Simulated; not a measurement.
# Ta: biaxial against axial strain

The task, for Ta: strain the cell in the xy plane and along z independently.

Computed with an electronic-structure code (DFT PBEsol, scalar-relativistic, plane waves, PAW, unless a step's input says otherwise).

**1. The structure to begin with**

It takes space group Fm-3m (No. 225, cubic). The conventional cell has a = 4.220 Å, b = 4.220 Å, c = 4.220 Å, α = 90.00°, β = 90.00°, γ = 90.00°. Around Ta (site symmetry m-3m) lie 12 Ta at 2.98 Å.

Coordinates:

```cif
data_structure
_symmetry_space_group_name_H-M 'Fm-3m'
_symmetry_Int_Tables_number 225
_cell_length_a 4.2200
_cell_length_b 4.2200
_cell_length_c 4.2200
_cell_angle_alpha 90.000
_cell_angle_beta 90.000
_cell_angle_gamma 90.000
_cell_volume 75.15
loop_
_atom_site_label
_atom_site_type_symbol
_atom_site_symmetry_multiplicity
_atom_site_Wyckoff_symbol
_atom_site_fract_x
_atom_site_fract_y
_atom_site_fract_z
_atom_site_occupancy
Ta1 Ta 4 a 0.00000 0.00000 0.00000 1
```

The cell is taken as given, not relaxed at this level.

**2. Zero of energy**

The reference gives a free energy of -9806.2295 eV, pressure -5.92 GPa, largest force 0.000 eV/Å and gap on the mesh none (metal). It was computed beforehand with the settings of the runs below.

**3. Setting up biaxial against axial strain**

The cell is strained by p along both x and y and by q along z, with fractional coordinates fixed.

**4. p = -0.080, q = -0.080**

Input file input.yaml:

```yaml
crystal:
  lattice:
    - [0.0, 1.9412, 1.9412]
    - [1.9412, 0.0, 1.9412]
    - [1.9412, 1.9412, 0.0]
  atoms:
    - { symbol: Ta, position: [0.0, 0.0, 0.0] }
basis:
  ecutwfc: 420
kpoints:
  mp_grid: { grid: [20, 20, 20] }
hamiltonian:
  xc: pbesol
scf:
  occupations: { method: gaussian, width: 0.15 }
output:
  forces: true
  stress: true
  eigenvalues: true
```

Run with:

```bash
$ dft run input.yaml --threads 1 --pin off --max-ram 2560MiB --backend cpu --events-out ev --progress --plain --runs-dir out
```

Standard output, cut to the lines that bear on the results:

```text
Warning: RAYON_NUM_THREADS=1 ignored (pool sized by the plan → 1); use --threads N
[...]
Pseudopotentials: kind: paw
Pseudopotential: Ta, paw, valence charge 13, recommended cutoff 420 eV (normal), Ta.paw
Functional definition: PBEsol
[...]
Crystal: 1 atoms, lattice volume = 14.630 Å³
Basis set: ecut = 420 eV, 283 PW (Γ), exchange–correlation on 40×40×40 points (8 copies of the dense FFT grid, shifted against one another)
Bands: 11, of which v1, the nominal top of the filled ones, is band 7 counted from 1 (6 counted from 0)
Symmetry: 48 space group operations
Space group: Fm-3m (ITA 225), of the structure as read, at distance tolerance 2.4e-5 Å
k-points: 256 of 8000
[...]
SCF iter   6: F=-9805.617559 eV  HF=-9805.617559 eV  |F-HF|=5.46e-12  |Δ(HF+E_count)|=  2.98e-10  Δρ=1.95e-7  dr2=2.48e-12  ethr=4.69e-12  ⟨swp⟩=2.2  Hψ=8767  notcnv=0
[...]
SCF converged after 6 iterations
Free energy (F): -9805.617559 eV
[...]
E sigma→0 (E₀):  -9805.611235 eV
Entropy (-TS):   -0.012648 eV (-12.648 meV/atom)
Fermi energy:    23.819129 eV
[...]
--- Forces (eV/Å), atoms counted from 1 ---
  atom   1  Ta    -0.00000000    -0.00000000     0.00000000
[...]
--- Stress (GPa, compression-positive) ---
       65.592439       0.000000       0.000000
        0.000000      65.592439      -0.000000
       -0.000000       0.000000      65.592439
  P = ⅓ Tr σ = 65.5924 GPa (655.924 kbar)
--- Band table (eV; the first three rows and the last of 256) ---
  k-point 0: bands = ["-43.3126", "-8.8565", "-8.8565", "-8.8565", "14.6813", "23.9893", "23.9893", "23.9893", "28.1644", "28.1644", "36.4743"]
[...]
```

Run time: 2.4 s. Hardware: 1 thread of Arm Neoverse V1, shared host; peak memory 0.31 GiB.

**5. p = -0.080, q = 0.000**

input.yaml, as its differences from that of step 4:

```diff
@@ -2,4 +2,4 @@
   lattice:
-    - [0.0, 1.9412, 1.9412]
-    - [1.9412, 0.0, 1.9412]
+    - [0.0, 1.9412, 2.11]
+    - [1.9412, 0.0, 2.11]
     - [1.9412, 1.9412, 0.0]
```

Run with:

```bash
$ dft run input.yaml --threads 1 --pin off --max-ram 2560MiB --backend cpu --events-out ev --progress --plain --runs-dir out
```

Standard output, cut to the lines that bear on the results:

```text
[...]
SCF converged after 6 iterations
Free energy (F): -9806.066851 eV
[...]
E sigma→0 (E₀):  -9806.060835 eV
Entropy (-TS):   -0.012031 eV (-12.031 meV/atom)
Fermi energy:    21.661186 eV
[...]
--- Forces (eV/Å), atoms counted from 1 ---
  atom   1  Ta     0.00000000    -0.00000000    -0.00000000
[...]
--- Stress (GPa, compression-positive) ---
       28.119422       0.000000      -0.000000
        0.000000      28.119422      -0.000000
       -0.000000       0.000000      43.504310
  P = ⅓ Tr σ = 33.2477 GPa (332.477 kbar)
--- Band table (eV; the first three rows and the last of 641) ---
  k-point 0: bands = ["-45.4916", "-11.2698", "-11.2142", "-11.2142", "12.8972", "21.2083", "22.5082", "22.5082", "24.6583", "26.7134", "34.3397"]
[...]
```

Wall time 6.1 s (1 thread of Arm Neoverse V1, shared host); peak memory 0.38 GiB.

**6. At p = -0.080, q = 0.080**

input.yaml, as its differences from that of step 5:

```diff
@@ -2,4 +2,4 @@
   lattice:
-    - [0.0, 1.9412, 2.11]
-    - [1.9412, 0.0, 2.11]
+    - [0.0, 1.9412, 2.2788]
+    - [1.9412, 0.0, 2.2788]
     - [1.9412, 1.9412, 0.0]
@@ -19 +19,5 @@
   eigenvalues: true
+  write_density: true
+  write_potential: true
+  elf: true
+  volumetric_format: npy
```

Run with:

```bash
$ dft run input.yaml --threads 1 --pin off --max-ram 2560MiB --backend cpu --events-out ev --progress --plain --runs-dir out
```

Standard output, cut to the lines that bear on the results:

```text
Warning: RAYON_NUM_THREADS=1 ignored (pool sized by the plan → 1); use --threads N
[...]
[... 3 set-up lines as earlier in the session ...]
[...]
Crystal: 1 atoms, lattice volume = 17.174 Å³
Basis set: ecut = 420 eV, 323 PW (Γ), exchange–correlation on 48×48×40 points (8 copies of the dense FFT grid, shifted against one another)
[...]
Fermi energy:    19.782294 eV
[...]
--- Forces (eV/Å), atoms counted from 1 ---
  atom   1  Ta    -0.00000000     0.00000000    -0.00000000
[...]
--- Stress (GPa, compression-positive) ---
        8.270752       0.000000       0.000000
        0.000000       8.270752       0.000000
        0.000000       0.000000      14.581778
  P = ⅓ Tr σ = 10.3744 GPa (103.744 kbar)
--- Band table (eV; the first three rows and the last of 641) ---
  k-point 0: bands = ["-47.4167", "-13.3898", "-13.2304", "-13.2304", "11.4205", "18.9025", "21.2866", "21.2866", "21.6276", "25.3263", "32.6588"]
[...]
```

Run time: 9.5 s. Hardware: 1 thread of Arm Neoverse V1, shared host; peak memory 0.39 GiB.

The maps below are laid out on this run's own conventional cell (a, b, c = 2.745, 2.745, 4.558 Å).

Density in a lattice plane of the grid's cell (edges 2.75 and 4.56 Å, at 0.000 of the third edge), which holds Ta.

Ten even steps from ' ' (0.21 e/Å³) to '@' (4.55 e/Å³):
```
%%@@@@**--..      ..--**@@@@
@@%%##==..          ..==##%%
++++--::              ::--++
......                  ....
                            
                            
                            
                            
                            
                            
                            
                            
                            
                            
                            
......                  ....
++++--::              ::--++
@@%%##==..          ..==##%%
%%@@@@**--..      ..--**@@@@
**%%@@##--..      ..--##@@%%
```
Columns run along the first of these edges and rows up along the second, over one cell in 14 and 20 even steps from the bottom left corner. Atoms in the plane (fractional): Ta at (0.00, 0.00).

ELF in the same plane.

Values, 12 rows by 8 columns:
```
0.52 0.69 0.59 0.29 0.38 0.29 0.59 0.69
0.59 0.49 0.28 0.33 0.51 0.33 0.28 0.49
0.22 0.22 0.31 0.50 0.60 0.50 0.31 0.22
0.44 0.44 0.46 0.50 0.51 0.50 0.46 0.44
0.56 0.49 0.40 0.37 0.37 0.37 0.40 0.49
0.55 0.46 0.34 0.32 0.33 0.32 0.34 0.46
0.56 0.49 0.40 0.37 0.37 0.37 0.40 0.49
0.44 0.44 0.46 0.50 0.51 0.50 0.46 0.44
0.22 0.22 0.31 0.50 0.60 0.50 0.31 0.22
0.59 0.49 0.28 0.33 0.51 0.33 0.28 0.49
0.52 0.69 0.59 0.29 0.38 0.29 0.59 0.69
0.00 0.45 0.70 0.34 0.33 0.34 0.70 0.45
```
Columns run along the first of these edges and rows up along the second, over one cell in 8 and 12 even steps from the bottom left corner. Atoms in the plane (fractional): Ta at (0.00, 0.00).

Both are smooth fields of the valence electrons: close to the nuclei they are not physical.

Outside the cores ELF peaks at 0.60 between the atoms, 1.7 Å from Ta.

**7. At p = 0.000, q = -0.080**

Input file input.yaml:

```yaml
crystal:
  lattice:
    - [0.0, 2.11, 1.9412]
    - [2.11, 0.0, 1.9412]
    - [2.11, 2.11, 0.0]
  atoms:
    - { symbol: Ta, position: [0.0, 0.0, 0.0] }
basis:
  ecutwfc: 420
kpoints:
  mp_grid: { grid: [20, 20, 20] }
hamiltonian:
  xc: pbesol
scf:
  occupations: { method: gaussian, width: 0.15 }
output:
  forces: true
  stress: true
  eigenvalues: true
```

Run with:

```bash
$ dft run input.yaml --threads 1 --pin off --max-ram 2560MiB --backend cpu --events-out ev --progress --plain --runs-dir out
```

Standard output, cut to the lines that bear on the results:

```text
[...]
SCF converged after 6 iterations
Free energy (F): -9806.260882 eV
[...]
E sigma→0 (E₀):  -9806.254432 eV
Entropy (-TS):   -0.012898 eV (-12.898 meV/atom)
Fermi energy:    19.691542 eV
[...]
--- Forces (eV/Å), atoms counted from 1 ---
  atom   1  Ta     0.00000000     0.00000000    -0.00000000
[...]
--- Stress (GPa, compression-positive) ---
       15.580554       0.000000      -0.000000
        0.000000      15.580554      -0.000000
       -0.000000      -0.000000      -0.882188
  P = ⅓ Tr σ = 10.0930 GPa (100.930 kbar)
--- Band table (eV; the first three rows and the last of 641) ---
  k-point 0: bands = ["-47.5778", "-13.4759", "-13.4660", "-13.4660", "11.2907", "19.8451", "19.8451", "20.9473", "22.6511", "24.1740", "32.2332"]
[...]
```

It took 6.2 s on 1 thread of Arm Neoverse V1, shared host; peak memory 0.39 GiB.

**8. At p = 0.000, q = 0.080**

input.yaml, as its differences from that of step 7:

```diff
@@ -2,4 +2,4 @@
   lattice:
-    - [0.0, 2.11, 1.9412]
-    - [2.11, 0.0, 1.9412]
+    - [0.0, 2.11, 2.2788]
+    - [2.11, 0.0, 2.2788]
     - [2.11, 2.11, 0.0]
@@ -19 +19,5 @@
   eigenvalues: true
+  write_density: true
+  write_potential: true
+  elf: true
+  volumetric_format: npy
```

Run with:

```bash
$ dft run input.yaml --threads 1 --pin off --max-ram 2560MiB --backend cpu --events-out ev --progress --plain --runs-dir out
```

Standard output, cut to the lines that bear on the results:

```text
Warning: RAYON_NUM_THREADS=1 ignored (pool sized by the plan → 1); use --threads N
[...]
[... 3 set-up lines as earlier in the session ...]
[...]
Crystal: 1 atoms, lattice volume = 20.291 Å³
Basis set: ecut = 420 eV, 379 PW (Γ), exchange–correlation on 48×48×40 points (8 copies of the dense FFT grid, shifted against one another)
[...]
Fermi energy:    16.381523 eV
[...]
--- Forces (eV/Å), atoms counted from 1 ---
  atom   1  Ta     0.00000000     0.00000000     0.00000000
[...]
--- Stress (GPa, compression-positive) ---
      -20.246553       0.000000       0.000000
        0.000000     -20.246553      -0.000000
        0.000000      -0.000000     -14.749769
  P = ⅓ Tr σ = -18.4143 GPa (-184.143 kbar)
--- Band table (eV; the first three rows and the last of 641) ---
  k-point 0: bands = ["-51.3100", "-17.3935", "-17.3700", "-17.3700", "8.6377", "16.2863", "17.2362", "17.2362", "18.8456", "20.1959", "28.4992"]
[...]
```

Wall time 11 s (1 thread of Arm Neoverse V1, shared host); peak memory 0.41 GiB.

Axes a, b and c in the maps are those of this run's conventional cell (a, b, c = 2.984, 2.984, 4.558 Å).

Density in a lattice plane of the grid's cell (edges 2.98 and 4.56 Å, at 0.000 of the third edge), which holds Ta.

Values in e/Å³, 12 rows by 8 columns:
```
4.51 3.98 1.43 0.35 0.26 0.35 1.43 3.98
1.93 1.30 0.47 0.27 0.24 0.27 0.47 1.30
0.32 0.29 0.25 0.24 0.24 0.24 0.25 0.29
0.19 0.19 0.21 0.23 0.24 0.23 0.21 0.19
0.16 0.17 0.20 0.24 0.26 0.24 0.20 0.17
0.16 0.16 0.19 0.24 0.27 0.24 0.19 0.16
0.16 0.17 0.20 0.24 0.26 0.24 0.20 0.17
0.19 0.19 0.21 0.23 0.24 0.23 0.21 0.19
0.32 0.29 0.25 0.24 0.24 0.24 0.25 0.29
1.93 1.30 0.47 0.27 0.24 0.27 0.47 1.30
4.51 3.98 1.43 0.35 0.26 0.35 1.43 3.98
3.08 4.54 2.15 0.41 0.27 0.41 2.15 4.54
```
Columns run along the first of these edges and rows up along the second, over one cell in 8 and 12 even steps from the bottom left corner. Atoms in the plane (fractional): Ta at (0.00, 0.00).

ELF in the same plane.

Values, 12 rows by 8 columns:
```
0.52 0.73 0.56 0.23 0.42 0.23 0.56 0.73
0.62 0.50 0.23 0.37 0.58 0.37 0.23 0.50
0.14 0.16 0.31 0.57 0.67 0.57 0.31 0.16
0.35 0.40 0.49 0.56 0.58 0.56 0.49 0.40
0.51 0.49 0.43 0.42 0.42 0.42 0.43 0.49
0.52 0.47 0.38 0.34 0.34 0.34 0.38 0.47
0.51 0.49 0.43 0.42 0.42 0.42 0.43 0.49
0.35 0.40 0.49 0.56 0.58 0.56 0.49 0.40
0.14 0.16 0.31 0.57 0.67 0.57 0.31 0.16
0.62 0.50 0.23 0.37 0.58 0.37 0.23 0.50
0.52 0.73 0.56 0.23 0.42 0.23 0.56 0.73
0.00 0.52 0.69 0.22 0.34 0.22 0.69 0.52
```
Columns run along the first of these edges and rows up along the second, over one cell in 8 and 12 even steps from the bottom left corner. Atoms in the plane (fractional): Ta at (0.00, 0.00).

Both are smooth fields of the valence electrons: close to the nuclei they are not physical.

Maxima of ELF outside the ion cores: 0.67 between the atoms, 1.9 Å from Ta.

**9. At p = 0.080, q = -0.080**

Input file input.yaml:

```yaml
crystal:
  lattice:
    - [0.0, 2.2788, 1.9412]
    - [2.2788, 0.0, 1.9412]
    - [2.2788, 2.2788, 0.0]
  atoms:
    - { symbol: Ta, position: [0.0, 0.0, 0.0] }
basis:
  ecutwfc: 420
kpoints:
  mp_grid: { grid: [20, 20, 20] }
hamiltonian:
  xc: pbesol
scf:
  occupations: { method: gaussian, width: 0.15 }
output:
  forces: true
  stress: true
  eigenvalues: true
```

Run with:

```bash
$ dft run input.yaml --threads 1 --pin off --max-ram 2560MiB --backend cpu --events-out ev --progress --plain --runs-dir out
```

Standard output, cut to the lines that bear on the results:

```text
[...]
SCF converged after 6 iterations
Free energy (F): -9806.227747 eV
[...]
E sigma→0 (E₀):  -9806.219803 eV
Entropy (-TS):   -0.015889 eV (-15.889 meV/atom)
Fermi energy:    16.368041 eV
[...]
--- Forces (eV/Å), atoms counted from 1 ---
  atom   1  Ta    -0.00000000     0.00000000     0.00000000
[...]
--- Stress (GPa, compression-positive) ---
      -15.712285       0.000000       0.000000
        0.000000     -15.712285       0.000000
        0.000000       0.000000     -26.403611
  P = ⅓ Tr σ = -19.2761 GPa (-192.761 kbar)
--- Band table (eV; the first three rows and the last of 641) ---
  k-point 0: bands = ["-51.1587", "-17.2299", "-17.2161", "-17.2161", "8.7360", "16.6273", "16.6273", "18.3181", "18.3828", "20.4810", "28.9313"]
[...]
```

Wall time 7.4 s (1 thread of Arm Neoverse V1, shared host); peak memory 0.41 GiB.

**10. Point p = 0.080, q = 0.000**

input.yaml, as its differences from that of step 9:

```diff
@@ -2,4 +2,4 @@
   lattice:
-    - [0.0, 2.2788, 1.9412]
-    - [2.2788, 0.0, 1.9412]
+    - [0.0, 2.2788, 2.11]
+    - [2.2788, 0.0, 2.11]
     - [2.2788, 2.2788, 0.0]
```

Run with:

```bash
$ dft run input.yaml --threads 1 --pin off --max-ram 2560MiB --backend cpu --events-out ev --progress --plain --runs-dir out
```

Standard output, cut to the lines that bear on the results:

```text
[...]
SCF converged after 6 iterations
Free energy (F): -9805.906471 eV
[...]
E sigma→0 (E₀):  -9805.897429 eV
Entropy (-TS):   -0.018084 eV (-18.084 meV/atom)
Fermi energy:    14.947502 eV
[...]
--- Forces (eV/Å), atoms counted from 1 ---
  atom   1  Ta    -0.00000000     0.00000000     0.00000000
[...]
--- Stress (GPa, compression-positive) ---
      -24.829261       0.000000       0.000000
        0.000000     -24.829261       0.000000
        0.000000       0.000000     -30.952575
  P = ⅓ Tr σ = -26.8704 GPa (-268.704 kbar)
--- Band table (eV; the first three rows and the last of 641) ---
  k-point 0: bands = ["-52.9667", "-19.0921", "-19.0823", "-19.0823", "7.5352", "15.2119", "15.2119", "16.0175", "17.2810", "18.3115", "26.8681"]
[...]
```

It took 8.1 s on 1 thread of Arm Neoverse V1, shared host; peak memory 0.41 GiB.

**11. p = 0.080, q = 0.080**

input.yaml, as its differences from that of step 10:

```diff
@@ -2,4 +2,4 @@
   lattice:
-    - [0.0, 2.2788, 2.11]
-    - [2.2788, 0.0, 2.11]
+    - [0.0, 2.2788, 2.2788]
+    - [2.2788, 0.0, 2.2788]
     - [2.2788, 2.2788, 0.0]
```

Run with:

```bash
$ dft run input.yaml --threads 1 --pin off --max-ram 2560MiB --backend cpu --events-out ev --progress --plain --runs-dir out
```

Standard output, cut to the lines that bear on the results:

```text
[...]
SCF converged after 6 iterations
Free energy (F): -9805.563979 eV
[...]
E sigma→0 (E₀):  -9805.555402 eV
Entropy (-TS):   -0.017154 eV (-17.154 meV/atom)
Fermi energy:    13.652643 eV
[...]
--- Forces (eV/Å), atoms counted from 1 ---
  atom   1  Ta    -0.00000000    -0.00000000     0.00000000
[...]
--- Stress (GPa, compression-positive) ---
      -32.113808      -0.000000      -0.000000
       -0.000000     -32.113808      -0.000000
       -0.000000       0.000000     -32.113808
  P = ⅓ Tr σ = -32.1138 GPa (-321.138 kbar)
--- Band table (eV; the first three rows and the last of 256) ---
  k-point 0: bands = ["-54.5413", "-20.6955", "-20.6955", "-20.6955", "6.5283", "14.0851", "14.0851", "14.0851", "16.2343", "16.2343", "25.2491"]
[...]
```

Wall time 3.5 s (1 thread of Arm Neoverse V1, shared host); peak memory 0.33 GiB.

**12. Point p = -0.080, q = -0.040**

input.yaml, as its differences from that of step 11:

```diff
@@ -2,5 +2,5 @@
   lattice:
-    - [0.0, 2.2788, 2.2788]
-    - [2.2788, 0.0, 2.2788]
-    - [2.2788, 2.2788, 0.0]
+    - [0.0, 1.9412, 2.0256]
+    - [1.9412, 0.0, 2.0256]
+    - [1.9412, 1.9412, 0.0]
   atoms:
```

Run with:

```bash
$ dft run input.yaml --threads 1 --pin off --max-ram 2560MiB --backend cpu --events-out ev --progress --plain --runs-dir out
```

Standard output, cut to the lines that bear on the results:

```text
[...]
SCF converged after 6 iterations
Free energy (F): -9805.865125 eV
[...]
E sigma→0 (E₀):  -9805.859220 eV
Entropy (-TS):   -0.011809 eV (-11.809 meV/atom)
Fermi energy:    22.707951 eV
[...]
--- Forces (eV/Å), atoms counted from 1 ---
  atom   1  Ta     0.00000000     0.00000000     0.00000000
[...]
--- Stress (GPa, compression-positive) ---
       43.819398       0.000000       0.000000
        0.000000      43.819398       0.000000
        0.000000       0.000000      57.692423
  P = ⅓ Tr σ = 48.4437 GPa (484.437 kbar)
--- Band table (eV; the first three rows and the last of 641) ---
  k-point 0: bands = ["-44.4370", "-10.1016", "-10.0846", "-10.0846", "13.7456", "22.5309", "23.2091", "23.2091", "26.3586", "27.4291", "35.3428"]
[...]
```

Wall time 6 s (1 thread of Arm Neoverse V1, shared host); peak memory 0.38 GiB.

**13. At p = -0.080, q = 0.040**

input.yaml, as its differences from that of step 12:

```diff
@@ -2,4 +2,4 @@
   lattice:
-    - [0.0, 1.9412, 2.0256]
-    - [1.9412, 0.0, 2.0256]
+    - [0.0, 1.9412, 2.1944]
+    - [1.9412, 0.0, 2.1944]
     - [1.9412, 1.9412, 0.0]
```

Run with:

```bash
$ dft run input.yaml --threads 1 --pin off --max-ram 2560MiB --backend cpu --events-out ev --progress --plain --runs-dir out
```

Standard output, cut to the lines that bear on the results:

```text
[...]
SCF converged after 6 iterations
Free energy (F): -9806.210700 eV
[...]
E sigma→0 (E₀):  -9806.204181 eV
Entropy (-TS):   -0.013037 eV (-13.037 meV/atom)
Fermi energy:    20.690172 eV
[...]
--- Forces (eV/Å), atoms counted from 1 ---
  atom   1  Ta     0.00000000     0.00000000     0.00000000
[...]
--- Stress (GPa, compression-positive) ---
       16.657664       0.000000       0.000000
        0.000000      16.657664       0.000000
        0.000000       0.000000      28.964177
  P = ⅓ Tr σ = 20.7598 GPa (207.598 kbar)
--- Band table (eV; the first three rows and the last of 641) ---
  k-point 0: bands = ["-46.4843", "-12.3644", "-12.2609", "-12.2609", "12.1252", "20.0030", "21.8717", "21.8717", "23.0798", "26.0114", "33.4514"]
[...]
```

Wall time 6.2 s (1 thread of Arm Neoverse V1, shared host); peak memory 0.38 GiB.

(Continued in part 2 of 3.)
